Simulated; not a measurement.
# BGeH₄ (doublet): inputs that go wrong at distance Ge1–B2 = 5.232 Å

2 inputs are run for BGeH₄ (doublet) as typed; the log has to tell whether the result can be used and what must change.

Method: the settings change from run to run; program: unnamed code, Gaussian basis.

## 1. What is computed

The geometry derives from a PBE0/def2-TZVP stationary point (not a proven minimum). One bond is set to the value named and the two fragments are kept rigid. No spin-orbit coupling is included. The filled d shell of Ge counts as core when cores are frozen.

6 atoms, charge 0, spin multiplicity 2.

Atoms are counted from 1 here; the program's logs count them from 0.

Bond lengths: Ge1–H3 1.536 Å, Ge1–H4 1.536 Å, B2–H5 1.193 Å, B2–H6 1.193 Å. Angles: H3–Ge1–H4 109.7°, H5–B2–H6 121.9°.

## 2. Input 1

in.yaml

```yaml
crystal:
  periodic: [false, false, false]
  atoms:
    - {symbol: Ge, position_ang: [0.000000, 0.000000, 0.760092]}
    - {symbol: B, position_ang: [0.000000, 0.000000, -4.471908]}
    - {symbol: H, position_ang: [0.000000, 1.255258, 1.644739]}
    - {symbol: H, position_ang: [0.000000, -1.255258, 1.644739]}
    - {symbol: H, position_ang: [0.000000, 1.042369, -5.051317]}
    - {symbol: H, position_ang: [0.000000, -1.042369, -5.051317]}
basis:
  gaussian: {orbitals: STO-3G}
magnetization: {spin_polarized: false, initial_magnetization: 1}
correlation: {method: ccsd_t, frozen_orbitals: {Ge: 0}}
output: {forces: true}
```

On the command line:

```sh
dft run in.yaml --threads 1 --pin off --events-out ev --progress --plain --max-ram 2393MiB
```

Output:

```text
Functional definition: HF
  name "HF"
  cite "Fock, Z. Phys. 61, 126 (1930) doi:10.1007/BF01340294"
  parent pbe
  exchange = exact_x
  correlation = 0
Error: "frozen_orbitals" has no count for B
```

Run time: 0.03 s. Hardware: 1 thread of Arm Neoverse V1, shared host.

What is wrong: The run was refused. The frozen-orbital counts are incomplete or too large. Cure: leave frozen_orbitals out, or give each element a count that its core has.

## 3. Input 2

in.yaml

```yaml
crystal:
  periodic: [false, false, false]
  atoms:
    - {symbol: Ge, position_ang: [0.300000, 0.050000, -4.171908]}
    - {symbol: B, position_ang: [0.000000, 0.000000, -4.471908]}
    - {symbol: H, position_ang: [0.000000, 1.255258, 1.644739]}
    - {symbol: H, position_ang: [0.000000, -1.255258, 1.644739]}
    - {symbol: H, position_ang: [0.000000, 1.042369, -5.051317]}
    - {symbol: H, position_ang: [0.000000, -1.042369, -5.051317]}
basis:
  gaussian: {orbitals: def2-SVP}
magnetization: {spin_polarized: true, initial_magnetization: 1}
correlation: {method: ccsd, electrons: outside_noble_gas}
scf: {lower_state_search: off}
```

The command is unchanged.

Output (excerpt; [...] marks lines left out):

```text
Functional definition: HF
  name "HF"
  cite "Fock, Z. Phys. 61, 126 (1930) doi:10.1007/BF01340294"
  parent pbe
[...]
673 factors; integrals over basis functions are off by at most 4.9e-4 eV
[...]
a density is far from that of the atoms, so the factors are made again for it
758 factors; integrals over basis functions are off by at most 1.8e-4 eV
[...]
mean field -56533.06589703 eV, -2077.5518522275 hartree, gradient 7.3e-6 eV, S^2 1.767110; 1 other end points of the search recorded, 0 dependent functions left out
15 core orbitals not correlated: weight in the atoms' cores, before any rotation towards them, 0.303 or more for the frozen orbitals, at most 0.131 for the correlated occupied ones
reference -56533.06589703 eV, -2077.5518522275 hartree; 6, 5 occupied and 45, 46 virtual orbitals, 758 factors
second order -3.87151261 eV of doubles, -0.00000000 eV of singles
cycle   1  -4.32183726 eV  change   -4.5e-1 eV  update   4.1e-2
[...]
cycle  11  -4.44981184 eV  change    2.8e-6 eV  update   6.9e-6
Total energy: -56537.51570887 eV, -2077.7153797964 hartree
Checks for a lower state left out: stability, starts, cluster_reference, orbital_swaps, neighbouring_geometries, increment
```

It took 3.6 s on 1 thread of Arm Neoverse V1, shared host.

What is wrong: The run converged, which proves nothing about the input. One atom lies on top of another. The shortest distance is 0.43 Å, against 1.19 Å in the geometry of step 1. Its energy belongs to another geometry. Cure: restore its position.

## 4. How the runs ended

```tsv
input	level	ended	cause	time
1	CCSD(T) on ROHF/STO-3G	refused	the frozen-orbital counts are incomplete or too large	0.03 s
2	CCSD on UHF/def2-SVP	converged	one atom lies on top of another	3.6 s
```

1 refused, 1 converged. The input that converges on a wrong geometry or spin is the dangerous one: no error points at it, so geometry and ⟨S²⟩ have to be checked.
